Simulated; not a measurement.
# As2H2 (triplet): one geometry, many settings

What do other methods and options give for As2H2 (triplet) at this geometry, and how long do they take?

The runs use an electronic-structure code, Gaussian basis; the settings change from run to run.

20 further runs of the same task are left out: 6 that didn't finish, 14 set aside as unsound or not needed. Runs told in other sessions of the task aren't counted.

### Step 1. The geometry

The geometry is a PBE0/def2-TZVP stationary point (not a proven minimum). No spin-orbit coupling is included. The filled d shell of As may be among the frozen orbitals whatever the setting's name suggests.

4 atoms, charge 0, spin multiplicity 3.

Atoms are counted from 1 here; the program's logs count them from 0.

Bond lengths: As1–As2 2.411 Å, As1–H3 1.530 Å, As2–H4 1.530 Å. Angles: As2–As1–H3 92.6°, As1–As2–H4 92.6°.

### Step 2. MP2 on UHF/def2-mTZVP

in.yaml reads:

```yaml
crystal:
  periodic: [false, false, false]
  atoms:
    - {symbol: As, position_ang: [0.014278, -0.034459, 1.204926]}
    - {symbol: As, position_ang: [0.014281, 0.034458, -1.204926]}
    - {symbol: H, position_ang: [-1.061382, 1.049446, 1.305639]}
    - {symbol: H, position_ang: [-1.061448, -1.049378, -1.305639]}
basis:
  gaussian: {orbitals: def2-mTZVP, point_charges: [{charge: 0.50, position_ang: [2.697, 0.978, 0.051]}]}
magnetization: {spin_polarized: true, initial_magnetization: 2}
correlation: {method: mp2, electrons: outside_noble_gas}
```

Launch:

```sh
> dft run in.yaml --threads 1 --pin off --events-out ev --progress --plain --max-ram 2393MiB
```

Output:

```text
Functional definition: HF
  name "HF"
  cite "Fock, Z. Phys. 61, 126 (1930) doi:10.1007/BF01340294"
  parent pbe
  exchange = exact_x
  correlation = 0
820 factors; integrals over basis functions are off by at most 8.5e-4 eV
mean field evaluation 1: about -121621.3246 eV, gradient 7.8e0 eV
mean field evaluation 2: about -121621.3248 eV, gradient 7.8e0 eV
mean field evaluation 4: about -121622.3035 eV, gradient 1.2e0 eV
mean field evaluation 8: about -121622.3415 eV, gradient 3.4e-3 eV
mean field -121622.34144529 eV, -4469.5386095304 hartree, gradient 2.1e-6 eV, S^2 2.020029; 0 other end points of the search recorded, 0 dependent functions left out
28 core orbitals not correlated: weight in the atoms' cores, before any rotation towards them, 1.000 or more for the frozen orbitals, at most 0.000 for the correlated occupied ones
reference -121622.34144529 eV, -4469.5386095304 hartree; 7, 5 occupied and 43, 45 virtual orbitals, 820 factors
second order -4.71339011 eV of doubles, -0.00000000 eV of singles
Total energy: -121627.05483540 eV, -4469.7118234222 hartree
```

Wall time 1.7 s (1 thread of Intel Xeon Platinum 8488C, shared host).

From the report: ⟨S²⟩ of the determinant 2.020 (pure triplet: 2.00).

### Step 3. CASSCF(4,7)/cc-pVDZ

in.yaml reads:

```yaml
crystal:
  periodic: [false, false, false]
  atoms:
    - {symbol: As, position_ang: [0.014278, -0.034459, 1.204926]}
    - {symbol: As, position_ang: [0.014281, 0.034458, -1.204926]}
    - {symbol: H, position_ang: [-1.061382, 1.049446, 1.305639]}
    - {symbol: H, position_ang: [-1.061448, -1.049378, -1.305639]}
basis:
  gaussian: {orbitals: cc-pVDZ, point_charges: [{charge: -0.50, position_ang: [3.132, 0.728, 0.005]}]}
magnetization: {spin_polarized: false, initial_magnetization: 2}
correlation: {active_space: {window: {electrons: 4, orbitals: 7}}}
```

The command is unchanged.

Output:

```text
Functional definition: HF
  name "HF"
  cite "Fock, Z. Phys. 61, 126 (1930) doi:10.1007/BF01340294"
  parent pbe
  exchange = exact_x
  correlation = 0
746 factors; integrals over basis functions are off by at most 1.1e-3 eV
mean field evaluation 1: about -121620.1056 eV, gradient 8.5e0 eV
mean field evaluation 2: about -121620.1076 eV, gradient 8.5e0 eV
mean field evaluation 4: about -121620.8568 eV, gradient 8.9e-1 eV
mean field evaluation 8: about -121620.8642 eV, gradient 2.3e-3 eV
mean field -121620.86416943 eV, -4469.4843206439 hartree, gradient 3.5e-6 eV, S^2 2.000000; 0 other end points of the search recorded, 0 dependent functions left out
reference -121620.86416943 eV, -4469.4843206439 hartree; 35, 33 occupied and 29, 31 virtual orbitals, 746 factors
state -121621.48828415 eV, -4469.5072564369 hartree
Total energy: -121621.48828415 eV, -4469.5072564369 hartree
```

Run time: 6 s. Hardware: 1 thread of Intel Xeon Platinum 8488C, shared host.

From the report: 441 determinants; active occupations 1.96, 1.00, 1.00, 0.03, 0.01, 0.00, 0.00.

### Step 4. BCCD(T) on ROHF/cc-pVDZ

in.yaml, as its differences from that of step 3:

```diff
@@ -8,4 +8,6 @@
 basis:
-  gaussian: {orbitals: cc-pVDZ, point_charges: [{charge: -0.50, position_ang: [3.132, 0.728, 0.005]}]}
+  gaussian: {orbitals: cc-pVDZ}
 magnetization: {spin_polarized: false, initial_magnetization: 2}
-correlation: {active_space: {window: {electrons: 4, orbitals: 7}}}
+correlation: {method: bccd_t, electrons: outside_noble_gas}
+scf: {lower_state_search: off}
+output: {forces: true}
```

Same command.

Output:

```text
Functional definition: HF
  name "HF"
  cite "Fock, Z. Phys. 61, 126 (1930) doi:10.1007/BF01340294"
  parent pbe
  exchange = exact_x
  correlation = 0
these checks for a lower state are left out or cut short: starts, cluster_reference, orbital_swaps, neighbouring_geometries, increment
746 factors; integrals over basis functions are off by at most 1.1e-3 eV
mean field evaluation 1: about -121620.0190 eV, gradient 8.4e0 eV
mean field evaluation 2: about -121620.0209 eV, gradient 8.4e0 eV
mean field evaluation 4: about -121620.7646 eV, gradient 7.6e-1 eV
mean field evaluation 8: about -121620.7707 eV, gradient 1.1e-3 eV
mean field -121620.77070582 eV, -4469.4808859195 hartree, gradient 1.4e-6 eV, S^2 2.000000; 0 other end points of the search recorded, 0 dependent functions left out
28 core orbitals not correlated: weight in the atoms' cores, before any rotation towards them, 1.000 or more for the frozen orbitals, at most 0.000 for the correlated occupied ones
reference -121620.77070582 eV, -4469.4808859195 hartree; 7, 5 occupied and 29, 31 virtual orbitals, 746 factors
second order -4.95607981 eV of doubles, -0.11673447 eV of singles
cycle   1  -5.78812660 eV  change   -7.1e-1 eV  update   7.0e-2
cycle   2  -6.02408829 eV  change   -2.4e-1 eV  update   2.6e-2
cycle   3  -6.04529467 eV  change   -2.1e-2 eV  update   1.1e-2
cycle   4  -6.04252539 eV  change    2.8e-3 eV  update   5.1e-3
cycle   5  -6.04140730 eV  change    1.1e-3 eV  update   2.6e-3
cycle   6  -6.04070819 eV  change    7.0e-4 eV  update   1.1e-3
cycle   7  -6.04098561 eV  change   -2.8e-4 eV  update   5.8e-4
cycle   8  -6.04100922 eV  change   -2.4e-5 eV  update   2.9e-4
cycle   9  -6.04091354 eV  change    9.6e-5 eV  update   1.2e-4
cycle  10  -6.04093756 eV  change   -2.4e-5 eV  update   4.4e-5
cycle  11  -6.04093179 eV  change    5.8e-6 eV  update   1.8e-5
cycle  12  -6.04093317 eV  change   -1.4e-6 eV  update   6.5e-6
cycle  13  -6.04092916 eV  change    4.0e-6 eV  update   2.9e-6
cycle  14  -6.04092981 eV  change   -6.5e-7 eV  update   1.3e-6
cycle  15  -6.04093047 eV  change   -6.6e-7 eV  update   4.9e-7
perturbative correction -0.18455810 eV, -0.0067823849 hartree
the calculation of the forces begins
Total energy: -121626.99619438 eV, -4469.7096684046 hartree
Atom 0 at     0.014278    -0.034459     1.204926 Å, force     0.090664    -0.083674     0.522121 eV/Å
Atom 1 at     0.014281     0.034458    -1.204926 Å, force     0.090670     0.083668    -0.522120 eV/Å
Atom 2 at    -1.061382     1.049446     1.305639 Å, force    -0.090664     0.090082     0.033147 eV/Å
Atom 3 at    -1.061448    -1.049378    -1.305639 Å, force    -0.090670    -0.090077    -0.033147 eV/Å
Dipole moment:    -0.095229     0.000003    -0.000000 e Å
Checks for a lower state left out: starts, cluster_reference, orbital_swaps, neighbouring_geometries, increment
```

Wall time 6.5 s (1 thread of Intel Xeon Platinum 8488C, shared host).

From the report: correlation -6.2255 eV; largest double amplitude 0.07.

### Step 5. CCSD on ROHF/cc-pVDZ

in.yaml, as its differences from that of step 4:

```diff
@@ -10,4 +10,4 @@
 magnetization: {spin_polarized: false, initial_magnetization: 2}
-correlation: {method: bccd_t, electrons: outside_noble_gas}
-scf: {lower_state_search: off}
+correlation: {method: ccsd, electrons: outside_noble_gas}
+scf: {lower_state_search: light}
 output: {forces: true}
```

Launched as before.

Output:

```text
Functional definition: HF
  name "HF"
  cite "Fock, Z. Phys. 61, 126 (1930) doi:10.1007/BF01340294"
  parent pbe
  exchange = exact_x
  correlation = 0
746 factors; integrals over basis functions are off by at most 1.1e-3 eV
mean field evaluation 1: about -121620.0190 eV, gradient 8.4e0 eV
mean field evaluation 2: about -121620.0209 eV, gradient 8.4e0 eV
mean field evaluation 4: about -121620.7646 eV, gradient 7.6e-1 eV
mean field evaluation 8: about -121620.7707 eV, gradient 1.1e-3 eV
mean field evaluation 16: about -121620.7707 eV, gradient 1.4e-6 eV
mean field evaluation 32: about -121617.8973 eV, gradient 1.1e-3 eV
mean field evaluation 64: about -121617.7644 eV, gradient 4.2e-1 eV
mean field -121620.77070582 eV, -4469.4808859195 hartree, gradient 1.4e-6 eV, S^2 2.000000; 2 other end points of the search recorded, 0 dependent functions left out
determinant -121620.77070582 eV, -4469.4808859195 hartree, with singles and doubles -121626.81697043 eV, -4469.7030820459 hartree
determinant -121617.89726059 eV, -4469.3752887550 hartree, with singles and doubles -121624.35994696 eV, -4469.6127880985 hartree
determinant -121617.75736009 eV, -4469.3701475066 hartree, with singles and doubles -121624.30188389 eV, -4469.6106543203 hartree
28 core orbitals not correlated: weight in the atoms' cores, before any rotation towards them, 1.000 or more for the frozen orbitals, at most 0.000 for the correlated occupied ones
reference -121620.77070582 eV, -4469.4808859195 hartree; 7, 5 occupied and 29, 31 virtual orbitals, 746 factors
second order -4.95607981 eV of doubles, -0.11673447 eV of singles
cycle   1  -6.04620726 eV  change    5.7e-5 eV  update   1.0e-3
cycle   2  -6.04632949 eV  change   -1.2e-4 eV  update   7.8e-4
cycle   3  -6.04612112 eV  change    2.1e-4 eV  update   3.1e-4
cycle   4  -6.04626682 eV  change   -1.5e-4 eV  update   1.6e-4
cycle   5  -6.04642473 eV  change   -1.6e-4 eV  update   4.8e-5
cycle   6  -6.04641691 eV  change    7.8e-6 eV  update   2.1e-5
cycle   7  -6.04638539 eV  change    3.2e-5 eV  update   9.3e-6
cycle   8  -6.04638180 eV  change    3.6e-6 eV  update   2.8e-6
cycle   9  -6.04638290 eV  change   -1.1e-6 eV  update   1.2e-6
the calculation of the forces begins
Total energy: -121626.81708871 eV, -4469.7030863926 hartree
Atom 0 at     0.014278    -0.034459     1.204926 Å, force     0.059228    -0.045772     0.497571 eV/Å
Atom 1 at     0.014281     0.034458    -1.204926 Å, force     0.059231     0.045768    -0.497571 eV/Å
Atom 2 at    -1.061382     1.049446     1.305639 Å, force    -0.059227     0.057429     0.035234 eV/Å
Atom 3 at    -1.061448    -1.049378    -1.305639 Å, force    -0.059231    -0.057425    -0.035234 eV/Å
Dipole moment:    -0.094931     0.000003    -0.000000 e Å
```

Run time: 8 s. Hardware: 1 thread of Intel Xeon Platinum 8488C, shared host.

From the report: correlation -6.0464 eV; T1 0.021; largest double amplitude 0.08.

### Step 6. HF (UHF)/cc-pVDZ

in.yaml, as its differences from that of step 5:

```diff
@@ -9,5 +9,5 @@
   gaussian: {orbitals: cc-pVDZ}
-magnetization: {spin_polarized: false, initial_magnetization: 2}
-correlation: {method: ccsd, electrons: outside_noble_gas}
-scf: {lower_state_search: light}
-output: {forces: true}
+magnetization: {spin_polarized: true, initial_magnetization: 2}
+hamiltonian: {xc: hf}
+accuracy: high
+output: {orbitals: {seedname: orbitals}}
```

Launched as before.

Output:

```text
Functional definition: HF
  name "HF"
  cite "Fock, Z. Phys. 61, 126 (1930) doi:10.1007/BF01340294"
  parent pbe
  exchange = exact_x
  correlation = 0
1337 factors; integrals over basis functions are off by at most 4.5e-9 eV
mean field evaluation 1: about -121620.0346 eV, gradient 7.3e0 eV
mean field evaluation 2: about -121620.0455 eV, gradient 7.4e0 eV
mean field evaluation 4: about -121620.9384 eV, gradient 9.5e-1 eV
mean field evaluation 8: about -121620.9665 eV, gradient 1.4e-3 eV
mean field evaluation 16: about -121620.9660 eV, gradient 1.8e-8 eV
mean field -121620.96603474 eV, -4469.4880641252 hartree, gradient 1.8e-8 eV, S^2 2.021087; 0 other end points of the search recorded, 0 dependent functions left out
reference -121620.96603474 eV, -4469.4880641252 hartree; 35, 33 occupied and 29, 31 virtual orbitals, 1337 factors
Total energy: -121620.96603474 eV, -4469.4880641252 hartree
```

It took 2.9 s on 1 thread of Intel Xeon Platinum 8488C, shared host; peak memory 0.25 GiB.

From the report: ⟨S²⟩ of the determinant 2.021 (pure triplet: 2.00).

### Step 7. The runs in one table

Where basis and cores are those of an earlier UCCSDT(Q)/cc-pVDZ run (-121627.0428 eV), and the records show the same count of frozen orbitals and kind of state, the miss against it is given; a blank cell means that this couldn't be shown.

```
                                        level         correlated  functions   energy (eV)  from UCCSDT(Q) (meV)   time
MP2 on UHF/def2-mTZVP (beside a point charge)  outside noble gas         78  -121627.0548                        1.7 s
  CASSCF(4,7)/cc-pVDZ (beside a point charge)                            64  -121621.4883                          6 s
                      BCCD(T) on ROHF/cc-pVDZ  outside noble gas         64  -121626.9962                  46.6  6.5 s
                         CCSD on ROHF/cc-pVDZ  outside noble gas         64  -121626.8171                 225.7    8 s
                             HF (UHF)/cc-pVDZ                            64  -121620.9660                6076.7  2.9 s
```

### Step 8. Results

| quantity | value |
| --- | --- |
| runs | 5 |
| quickest | MP2 on UHF/def2-mTZVP (beside a point charge), 1.7 s |
| slowest | CCSD on ROHF/cc-pVDZ, 8 s |

Total energies in different bases, with other cores or another treatment of relativity can't be set against each other. «valence» and «outside noble gas» are the program's key words; the logs give how many orbitals each freezes, and for Ga to Kr the 3d shell needn't follow the word's plain sense. CCSD on ROHF/cc-pVDZ took 5 times as long as MP2 on UHF/def2-mTZVP (beside a point charge); the jobs differ in more than the method. Among the correlated runs with a miss given, it spans +47 to +226 meV. Hartree-Fock, CASSCF and CASCI lack dynamic correlation by design.
